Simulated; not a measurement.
# TiCo3: a trial structure relaxed, part 2 of 2

Where does TiCo3 go from the start given, structure reported for this formula (Pm-3m, No. 221)?

DFT r2SCAN, scalar-relativistic, plane waves, PAW. The steps go on from the part before.

## 4. The relaxation

File input.yaml:

```yaml
crystal:
  lattice:
    - [3.5845894436, 0.0, 0.0]
    - [0.0, 3.5845894436, 0.0]
    - [0.0, 0.0, 3.5845894436]
  atoms:
    - { symbol: Ti, position: [0.0, 0.0, 0.0], spin: -0.71 }
    - { symbol: Co, position: [0.0, 0.5, 0.5], spin: 1.44 }
    - { symbol: Co, position: [0.5, 0.0, 0.5], spin: 1.44 }
    - { symbol: Co, position: [0.5, 0.5, 0.0], spin: 1.44 }
basis:
  ecutwfc: 500
kpoints:
  mp_grid: { grid: [14, 14, 14] }
hamiltonian:
  xc: r2scan
scf:
  occupations: { method: gaussian, width: 0.1 }
output:
  forces: true
  stress: true
  eigenvalues: true
  populations: true
magnetization:
  spin_polarized: true
relax:
  adjacent_minimum: "off"
  f_tol: 0.01
  max_steps: 80
  cell: { stress_tol: 0.05 }
```

Run with:

```bash
dft run input.yaml --threads 1 --pin off --max-ram 3072MiB --backend cpu --events-out ev --progress --plain --runs-dir out
```

What it wrote:

```text
Warning: RAYON_NUM_THREADS=1 ignored (pool sized by the plan → 1); use --threads N
Engine: dft, x86_64-unknown-linux-gnu
Pseudopotentials: kind: paw
Pseudopotential: Ti, paw, valence charge 12, recommended cutoff 500 eV (meta_gga), Ti.paw
Pseudopotential: Co, paw, valence charge 17, recommended cutoff 500 eV (meta_gga), Co.paw
Functional definition: r2SCAN
  parameter k0 = 0.174
  parameter k1 = 0.065
  parameter a1 = 4.9479
  exchange = r2scan_x(k0 = k0, k1 = k1, a1 = a1)
  correlation = r2scan_c
Crystal: 4 atoms, lattice volume = 46.059 Å³
Basis set: ecut = 500 eV, 1189 PW (Γ), exchange–correlation on 108×108×108 points (64 copies of the dense FFT grid, shifted against one another)
Bands: 41, of which v1, the nominal top of the filled ones, is band 32 counted from 1 (31 counted from 0)
Symmetry: 48 space group operations
Space group: Pm-3m (ITA 221), of the structure as read, at distance tolerance 3.6e-5 Å
Magnetic group: BNS 221.92 (UNI 1594), of the structure as read, at distance tolerance 3.6e-5 Å
k-points: 120 of 2744
Non-local potential: Ti, projectors of the file, l = 0: 3, l = 1: 2, l = 2: 3, l = 3: 1
Non-local potential: Co, projectors of the file, l = 0: 3, l = 1: 2, l = 2: 3, l = 3: 1
PAW form: soft (Blöchl's): semilocal exchange-correlation on the pseudo side does not see the compensation charge
PAW frozen core: Ti, regenerated for the run's functional (the file was generated under x = pbe(κ = 0.804, μ = 0.2195149727645171), c = pbe(β = 0.06672455060314922))
PAW frozen core: Co, regenerated for the run's functional (the file was generated under x = pbe(κ = 0.804, μ = 0.2195149727645171), c = pbe(β = 0.06672455060314922))
PAW one-centre angular grid: Ti, 590 points (default); XC on 160 Gauss nodes
PAW one-centre angular grid: Co, 590 points (default); XC on 160 Gauss nodes
Initial density: superposition of atomic densities (chi_scale 0.1, normalization cell)
Starting moments: Σ|m| = 5.03 μB on 4 of 4 sites
Initial wavefunctions: pseudopotential atomic-orbital guess
Functional: x = r2scan, c = r2scan; τ floored in thin density (d = 2e-4 eV/Å³)
SCF iter   1: F=—  HF=-17898.043027 eV  |F-HF|=—  |Δ(HF+E_count)|=         —  Δρ=6.66e-2 (↑4.23e-2 ↓6.66e-2)  dr2=3.36e0  dr2_τ=2.85e-2  dr2_m=1.02e-1  M=3.088 μB ∫|m|=4.694 μB  β_m=1.00  ethr=3.10e-3  ⟨swp⟩=5.5  Hψ=30386  notcnv=0
Mixer restart at iter 1: flushing history
preconditioner: auto → Kerker (q_TF=auto, 2.874 Å⁻¹)  [metal: Δε(μ)=0.004 eV  Ē_g=6.288 eV  σ=0.100 eV  W_gap=0.02  n_scr=18 (ndim 8)  ℏωp=30.5 eV  f_vac=0.000  D(μ)=3.81/eV (n_scr^D=32)]
spin=Collinear: Kerker preconditioning applied to the charge; magnetization (m = ρ↑ − ρ↓) channel mixes plain (no charge-response kernel on spin).
SCF iter   2: F=—  HF=-17897.237705 eV  |F-HF|=—  |Δ(HF+E_count)|=   8.05e-1  Δρ=2.50e-2 (↑2.05e-2 ↓2.50e-2)  dr2=8.81e-1  dr2_τ=2.08e-2  dr2_m=2.44e-2  M=2.948 μB ∫|m|=4.928 μB  β_m=1.00  ethr=3.10e-3  ⟨swp⟩=2.6  Hψ=17175  notcnv=0  defer=389  κ⁻¹=1.0e0(r=1)
SCF iter   3: F=—  HF=-17898.175400 eV  |F-HF|=—  |Δ(HF+E_count)|=   9.38e-1  Δρ=1.72e-2 (↑1.71e-2 ↓1.72e-2)  dr2=5.72e-1  dr2_τ=1.59e-3  dr2_m=3.04e-3  M=2.918 μB ∫|m|=5.026 μB  β_m=1.00  ethr=1.40e-3  ⟨swp⟩=2.2  Hψ=12184  notcnv=0  defer=395  κ⁻¹=3.4e-2(r=2)
SCF iter   4: F=—  HF=-17899.402834 eV  |F-HF|=—  |Δ(HF+E_count)|=    1.23e0  Δρ=1.08e-2 (↑8.94e-3 ↓1.08e-2)  dr2=2.03e-1  dr2_τ=4.25e-4  dr2_m=2.70e-3  M=2.834 μB ∫|m|=5.063 μB  β_m=1.00  ethr=9.07e-4  ⟨swp⟩=3.0  Hψ=17685  notcnv=0  defer=392  κ⁻¹=1.2e-2(r=3)
SCF iter   5: F=—  HF=-17899.680553 eV  |F-HF|=—  |Δ(HF+E_count)|=         —  Δρ=6.13e-3 (↑6.13e-3 ↓4.99e-3)  dr2=5.12e-2  dr2_τ=6.87e-4  dr2_m=1.19e-3  M=2.784 μB ∫|m|=5.081 μB  β_m=1.00  ethr=3.22e-4  ⟨swp⟩=2.3  Hψ=16612  notcnv=0  defer=400
Mixer restart at iter 5: flushing history
SCF iter   6: F=—  HF=-17899.685402 eV  |F-HF|=—  |Δ(HF+E_count)|=   4.85e-3  Δρ=4.64e-3 (↑4.64e-3 ↓4.26e-3)  dr2=3.21e-2  dr2_τ=3.13e-4  dr2_m=3.54e-4  M=2.782 μB ∫|m|=5.115 μB  β_m=1.00  ethr=8.13e-5  ⟨swp⟩=2.0  Hψ=11816  notcnv=0  defer=400  κ⁻¹=1.0e0(r=1)
SCF iter   7: F=—  HF=-17899.696780 eV  |F-HF|=—  |Δ(HF+E_count)|=   1.14e-2  Δρ=2.32e-3 (↑2.32e-3 ↓2.06e-3)  dr2=4.66e-3  dr2_τ=5.26e-5  dr2_m=6.33e-5  M=2.781 μB ∫|m|=5.198 μB  β_m=1.00  ethr=5.10e-5  ⟨swp⟩=2.0  Hψ=16160  notcnv=0  defer=400  κ⁻¹=1.3e-2(r=2)
SCF iter   8: F=—  HF=-17899.698825 eV  |F-HF|=—  |Δ(HF+E_count)|=   2.05e-3  Δρ=2.07e-3 (↑1.85e-3 ↓2.07e-3)  dr2=3.27e-3  dr2_τ=7.64e-5  dr2_m=1.01e-5  M=2.782 μB ∫|m|=5.187 μB  β_m=1.00  ethr=7.39e-6  ⟨swp⟩=1.0  Hψ=9952  notcnv=0  defer=400  κ⁻¹=1.5e-3(r=3)
SCF iter   9: F=—  HF=-17899.702921 eV  |F-HF|=—  |Δ(HF+E_count)|=   4.10e-3  Δρ=6.44e-4 (↑6.44e-4 ↓5.30e-4)  dr2=2.20e-4  dr2_τ=1.29e-5  dr2_m=2.46e-5  M=2.786 μB ∫|m|=5.194 μB  β_m=1.00  ethr=5.19e-6  ⟨swp⟩=2.0  Hψ=19280  notcnv=0  defer=400  κ⁻¹=3.2e-4(r=4)
SCF iter  10: F=—  HF=-17899.703126 eV  |F-HF|=—  |Δ(HF+E_count)|=   2.05e-4  Δρ=4.75e-4 (↑4.75e-4 ↓4.26e-4)  dr2=1.30e-4  dr2_τ=1.52e-6  dr2_m=3.12e-6  M=2.786 μB ∫|m|=5.198 μB  β_m=1.00  ethr=3.50e-7  ⟨swp⟩=2.2  Hψ=13632  notcnv=0  defer=400  κ⁻¹=3.0e-4(r=5)
SCF iter  11: F=—  HF=-17899.703456 eV  |F-HF|=—  |Δ(HF+E_count)|=   3.30e-4  Δρ=3.56e-4 (↑2.54e-4 ↓3.56e-4)  dr2=7.20e-5  dr2_τ=8.65e-7  dr2_m=1.62e-6  M=2.786 μB ∫|m|=5.200 μB  β_m=1.00  ethr=2.07e-7  ⟨swp⟩=2.0  Hψ=13333  notcnv=0  defer=400  κ⁻¹=1.0e-4(r=6)
SCF iter  12: F=—  HF=-17899.703585 eV  |F-HF|=—  |Δ(HF+E_count)|=   1.29e-4  Δρ=1.25e-4 (↑1.01e-4 ↓1.25e-4)  dr2=7.86e-6  dr2_τ=1.40e-7  dr2_m=3.21e-7  M=2.786 μB ∫|m|=5.197 μB  β_m=1.00  ethr=1.14e-7  ⟨swp⟩=2.0  Hψ=17436  notcnv=0  defer=400  κ⁻¹=1.6e-5(r=7)
SCF iter  13: F=—  HF=-17899.703601 eV  |F-HF|=—  |Δ(HF+E_count)|=   1.65e-5  Δρ=8.28e-5 (↑6.35e-5 ↓8.28e-5)  dr2=3.17e-6  dr2_τ=9.31e-8  dr2_m=1.24e-7  M=2.786 μB ∫|m|=5.196 μB  β_m=1.00  ethr=1.25e-8  ⟨swp⟩=2.0  Hψ=14235  notcnv=0  defer=400  κ⁻¹=6.6e-6(r=8)
SCF iter  14: F=—  HF=-17899.703613 eV  |F-HF|=—  |Δ(HF+E_count)|=   1.21e-5  Δρ=5.89e-5 (↑5.10e-5 ↓5.89e-5)  dr2=3.01e-6  dr2_τ=1.70e-8  dr2_m=4.46e-8  M=2.786 μB ∫|m|=5.197 μB  β_m=1.00  ethr=5.04e-9  ⟨swp⟩=2.0  Hψ=17423  notcnv=0  defer=400  κ⁻¹=2.4e-6(r=8)
SCF iter  15: F=—  HF=-17899.703614 eV  |F-HF|=—  |Δ(HF+E_count)|=   1.14e-6  Δρ=3.18e-5 (↑2.73e-5 ↓3.18e-5)  dr2=5.52e-7  dr2_τ=7.40e-9  dr2_m=1.74e-8  M=2.786 μB ∫|m|=5.197 μB  β_m=1.00  ethr=4.79e-9  ⟨swp⟩=2.2  Hψ=13765  notcnv=0  defer=400  κ⁻¹=1.1e-5(r=8)
SCF iter  16: F=—  HF=-17899.703616 eV  |F-HF|=—  |Δ(HF+E_count)|=   1.17e-6  Δρ=1.36e-5 (↑9.55e-6 ↓1.36e-5)  dr2=8.85e-8  dr2_τ=1.49e-9  dr2_m=2.89e-9  M=2.786 μB ∫|m|=5.197 μB  β_m=1.00  ethr=8.76e-10  ⟨swp⟩=2.0  Hψ=15891  notcnv=0  defer=400  κ⁻¹=1.4e-5(r=8)
SCF iter  17: F=—  HF=-17899.703616 eV  |F-HF|=—  |Δ(HF+E_count)|=   2.12e-7  Δρ=9.49e-6 (↑6.64e-6 ↓9.49e-6)  dr2=4.56e-8  dr2_τ=4.90e-10  dr2_m=1.24e-9  M=2.786 μB ∫|m|=5.197 μB  β_m=1.00  ethr=1.41e-10  ⟨swp⟩=2.5  Hψ=16104  notcnv=0  defer=400  κ⁻¹=3.3e-5(r=8)
SCF iter  18: F=—  HF=-17899.703616 eV  |F-HF|=—  |Δ(HF+E_count)|=   1.76e-7  Δρ=6.36e-6 (↑4.27e-6 ↓6.36e-6)  dr2=1.46e-8  dr2_τ=2.93e-10  dr2_m=7.16e-10  M=2.786 μB ∫|m|=5.197 μB  β_m=1.00  ethr=7.24e-11  ⟨swp⟩=2.0  Hψ=13379  notcnv=0  defer=400  κ⁻¹=1.3e-5(r=8)
SCF iter  19: F=—  HF=-17899.703616 eV  |F-HF|=—  |Δ(HF+E_count)|=   7.56e-8  Δρ=4.04e-6 (↑3.07e-6 ↓4.04e-6)  dr2=5.53e-9  dr2_τ=1.52e-10  dr2_m=2.63e-10  M=2.786 μB ∫|m|=5.197 μB  β_m=1.00  ethr=2.32e-11  ⟨swp⟩=2.0  Hψ=15000  notcnv=0  defer=400  κ⁻¹=7.6e-6(r=8)
SCF iter  20: F=-17899.703616 eV  HF=-17899.703616 eV  |F-HF|=1.66e-8  |Δ(HF+E_count)|=   3.99e-8  Δρ=4.14e-6 (↑1.31e-6 ↓4.14e-6)  dr2=1.68e-8  dr2_τ=1.79e-10  dr2_m=1.14e-9  M=2.786 μB ∫|m|=5.197 μB  ethr=8.78e-12  ⟨swp⟩=7.9  Hψ=36226  notcnv=0
SCF 1 converged in 20 iterations: F = -17899.703616 eV  dr2 = 1.68e-8
relax step   1: F+E_penalty+E_count = -17899.70361608 eV  Δ(F+E_penalty+E_count) = +0.000e0 eV  max|allowed force component| = 5.843e-28 eV/Å  Δτ_max = 0.0000 Å  P = +0.196 GPa  Ω = 46.059 Å³  (20 SCF iters, dr2 threshold 1.00e-7 eV, accepted)
[... 16 lines left out ...]
relax step   2: F+E_penalty+E_count = -17899.70361818 eV  Δ(F+E_penalty+E_count) = -2.100e-6 eV  max|allowed force component| = 1.349e-28 eV/Å  Δτ_max = 0.0000 Å  P = +0.068 GPa  Ω = 46.088 Å³  energy of the carried Pulay correction = -2.168e-5 eV  (9 SCF iters, dr2 threshold 9.63e-8 eV, accepted)
[... 14 lines left out ...]
relax step   3: F+E_penalty+E_count = -17899.70361002 eV  Δ(F+E_penalty+E_count) = +8.164e-6 eV  max|allowed force component| = 2.340e-29 eV/Å  Δτ_max = 0.0000 Å  P = +0.001 GPa  Ω = 46.104 Å³  energy of the carried Pulay correction = -3.322e-5 eV  (10 SCF iters, dr2 threshold 1.16e-8 eV, accepted)
[... 14 lines left out ...]
relax step   4: F+E_penalty+E_count = -17899.70363897 eV  Δ(F+E_penalty+E_count) = -2.895e-5 eV  max|allowed force component| = 3.182e-29 eV/Å  Δτ_max = 0.0000 Å  P = +0.002 GPa  Ω = 46.104 Å³  stress off target by 2.07e-3 GPa  SCF on the basis re-selected at this cell (its energy is not comparable with the rows above)  (10 SCF iters)
basis re-selected at this cell: Δ(F+E_penalty+E_count) = -2.895e-5 eV, ΔP = +0.001 GPa vs the last step (what re-selecting the basis moved, of the pressure what is left beyond the Pulay correction that the steps carried, after the strain that the cell walked since its last selection, with what the two solves' SCF thresholds leave and, on support functions, any second-order correction that the steps lacked; it is no measure of the basis error at this ecutwfc). This SCF's stress stands 2.07e-3 GPa from its target on what of the cell is left free (relax.cell.stress_tol is 5.00e-2 GPa) and its largest allowed force component is 3.18e-29 eV/Å (relax.f_tol is 1.00e-2 eV/Å): within both
SCF converged after 10 iterations
Stability not checked: this state was not tested for a lower state beside it, because the mixer in use, unlike msr1, does not test its closes by its own steps (another_mixer; see scf.mixing.algorithm and scf.lower_state_search)
Magnetization: 2.7868 μB (32.8934 up, 30.1066 down)
Absolute magnetization: 5.2053 μB (∫|ρ↑−ρ↓|, with the PAW one-centre terms)
Spin contamination: 0.4712 ħ² per cell (⟨S²⟩ above its minimum at these occupations)
Per-site moments (μB) at R_I (Å): [(-0.6408532016530103, 1.0458923977770391), (1.3141380309648685, 1.0458923977770391), (1.3141380309648687, 1.0458923977770391), (1.3141380309648696, 1.0458923977770391)]
Free energy (F): -17899.703639 eV
Harris-Foulkes:  -17899.703639 eV  (|F-HF|=0.00e0)
Internal energy: -17899.686654 eV  (E = F + TS)
E sigma→0 (E₀):  -17899.695146 eV
Entropy (-TS):   -0.016985 eV (-4.246 meV/atom)
Fermi energy:    18.412153 eV
--- Per-component energies (eV) ---
  E_band       = -931.044336
  E_kinetic    = 1644.897651
  E_local      = -9529.018299  (includes V_loc(G=0)·N_el)
  E_nonlocal   = 1374.021613
  E_hartree    = 4029.434380
  E_xc         = -568.731210
  E_vxc        = -827.251693  (∫ρ·V_xc dr)
  E_paw        = -5629.629838  (= ΣΔE_a)
  E_vpaw       = -1706.331400  (= ΣTr[D̂ρ^β])
  E_aug_tail   = 0.000220  (compensation charges beyond the density's cutoff)
  E_vtau       = 53.768764  (kinetic-family band-sum trace: ∫τ·v_τ [+ j·A + Jᵃ·Aᵃ] dr)
  E_ewald      = -9219.522095
  E_core_change = -1.139076  (= ΣΔE_core)
  E_smearing   = -0.016985  (= −TS)
  E_closure    = -0.000000  (closes the sum)
  Σ components = -17899.703639   (vs F -17899.703639, Δ=0.00e0)
--- Forces (eV/Å), atoms counted from 1 ---
  atom   1  Ti     0.00000000     0.00000000    -0.00000000
  atom   2  Co     0.00000000    -0.00000000     0.00000000
  atom   3  Co     0.00000000     0.00000000     0.00000000
  atom   4  Co    -0.00000000    -0.00000000     0.00000000
  max |Σ_I F_I| component: 4.10e-29 eV/Å
--- Stress (GPa, compression-positive) ---
        0.002067       0.000000      -0.000000
        0.000000       0.002067      -0.000000
       -0.000000      -0.000000       0.002067
  P = ⅓ Tr σ = 0.0021 GPa (0.021 kbar)
--- Band table (eV; the first three rows and the last of 240) ---
  k-point 0 ↑: bands = ["-81.3192", "-81.2780", "-81.2780", "-43.2245", "-43.2245", "-43.2245", "-43.0681", "-43.0681", "-43.0681", "-43.0342", "-43.0342", "-43.0342", "-40.3419", "-15.5500", "-15.5500", "-15.5500", "9.6730", "13.0525", "13.0525", "13.2150", "13.8876", "13.8876", "13.8876", "15.9996", "15.9996", "15.9996", "16.6388", "16.6388", "17.0954", "17.6800", "17.6800", "17.6800", "20.3502", "20.3502", "21.3432", "21.3432", "21.3432", "21.7612", "21.7612", "21.7612", "29.5051"]
[... 3 lines left out ...]
--- Relaxed structure (3 steps of the walk, 3 accepted, 1 SCFs on fresh bases) ---
  F+E_penalty+E_count = -17899.70363897 eV   max|allowed force component| = 3.182e-29 eV/Å   (the final SCF, on the basis selected at the relaxed cell)
  cell:  # Å, volume = 46.1035 Å³
    - [3.5857338514404953, 5.112616763176402e-34, -3.0092655381050557e-36]
    - [5.0925549929223685e-34, 3.5857338514404953, 0.0]
    - [-3.0092655381050557e-36, 0.0, 3.5857338514404953]
  atoms:
    - { symbol: Ti, position: [4.1625245684612056e-36, 3.148127823541117e-37, -3.4979198053371936e-38] }
    - { symbol: Co, position: [-1.5740639120637485e-36, 0.5, 0.5] }
    - { symbol: Co, position: [0.5, -1.0493759405014968e-37, 0.5] }
    - { symbol: Co, position: [0.5, 0.5, 6.646047630140665e-37] }
--- Löwdin populations: 4 sites ---
  site symbol       q [e]    m [muB]
     0     Ti     11.8847    -0.9038
     1     Co     16.7675     1.3191
     2     Co     16.7675     1.3191
     3     Co     16.7675     1.3191
  spilling = 0.012903 (of n_electrons = 63.000000)
```

Run time: 3 min. Hardware: 1 thread of Intel Xeon 6975P-C (Granite Rapids), shared host; peak memory 0.81 GiB.

The steps of the relaxation:

| step | energy from step 1 (eV/cell) | largest force component (eV/Å) | pressure (GPa) | volume (Å³) |
| --- | --- | --- | --- | --- |
| 1 | 0.0000 | 0.0000 | 0.20 | 46.06 |
| 2 | 0.0000 | 0.0000 | 0.07 | 46.09 |
| 3 | 0.0000 | 0.0000 | 0.00 | 46.10 |
| 4 | 0.0000 | 0.0000 | 0.00 | 46.10 |

Step 1 is the start. Step 4 repeats the geometry before it on a plane-wave basis chosen anew for that cell, so its energy need not be comparable with the rows above.

|  | before | after | change |
| --- | --- | --- | --- |
| a (Å) | 3.585 | 3.586 | 0.0 % |
| b (Å) | 3.585 | 3.586 | 0.0 % |
| c (Å) | 3.585 | 3.586 | 0.0 % |
| volume (Å³/atom) | 11.51 | 11.53 | +0.1 % |
| shortest distance (Å) | 2.535 | 2.535 | 0.0 % |
| space group (0.01 Å) | Pm-3m | Pm-3m | same |

Forces and stress were held to the start's 48 operations: a distortion of lower symmetry was not tested.

By site:

```csv
atom,moment in the atom's sphere (μB),Löwdin electrons
Ti1,-0.64,11.88
Co2,1.31,16.77
Co3,1.31,16.77
Co4,1.31,16.77
```

The Löwdin counts miss 0.81 of the 63 electrons, which the atomic orbitals do not span, so they are no charges.

## 5. Results

What follows sums up all 2 parts. Changes of volume or cell count from the first structure of part 1.

Formation energies count from the elements, computed with the same settings in runs not shown here.

```
                          quantity                                                                      value
                              cell  a = 3.586 Å, b = 3.586 Å, c = 3.586 Å, α = 90.00°, β = 90.00°, γ = 90.00°
                       space group                                                            Pm-3m (No. 221)
                            volume                                                              11.53 Å³/atom
                   gap on the mesh                                                               none (metal)
formation energy from the elements                                                             -0.186 eV/atom
                    largest moment                                                                    1.31 μB
```

What this shows: The space group stayed Pm-3m, and from the first guess the volume went from 11.80 to 11.53 Å³/atom. With -0.19 eV/atom it lies under the elements, which doesn't yet make it stable against other compounds of them. Other magnetic orders or occupations could lie lower; they were not searched in full.
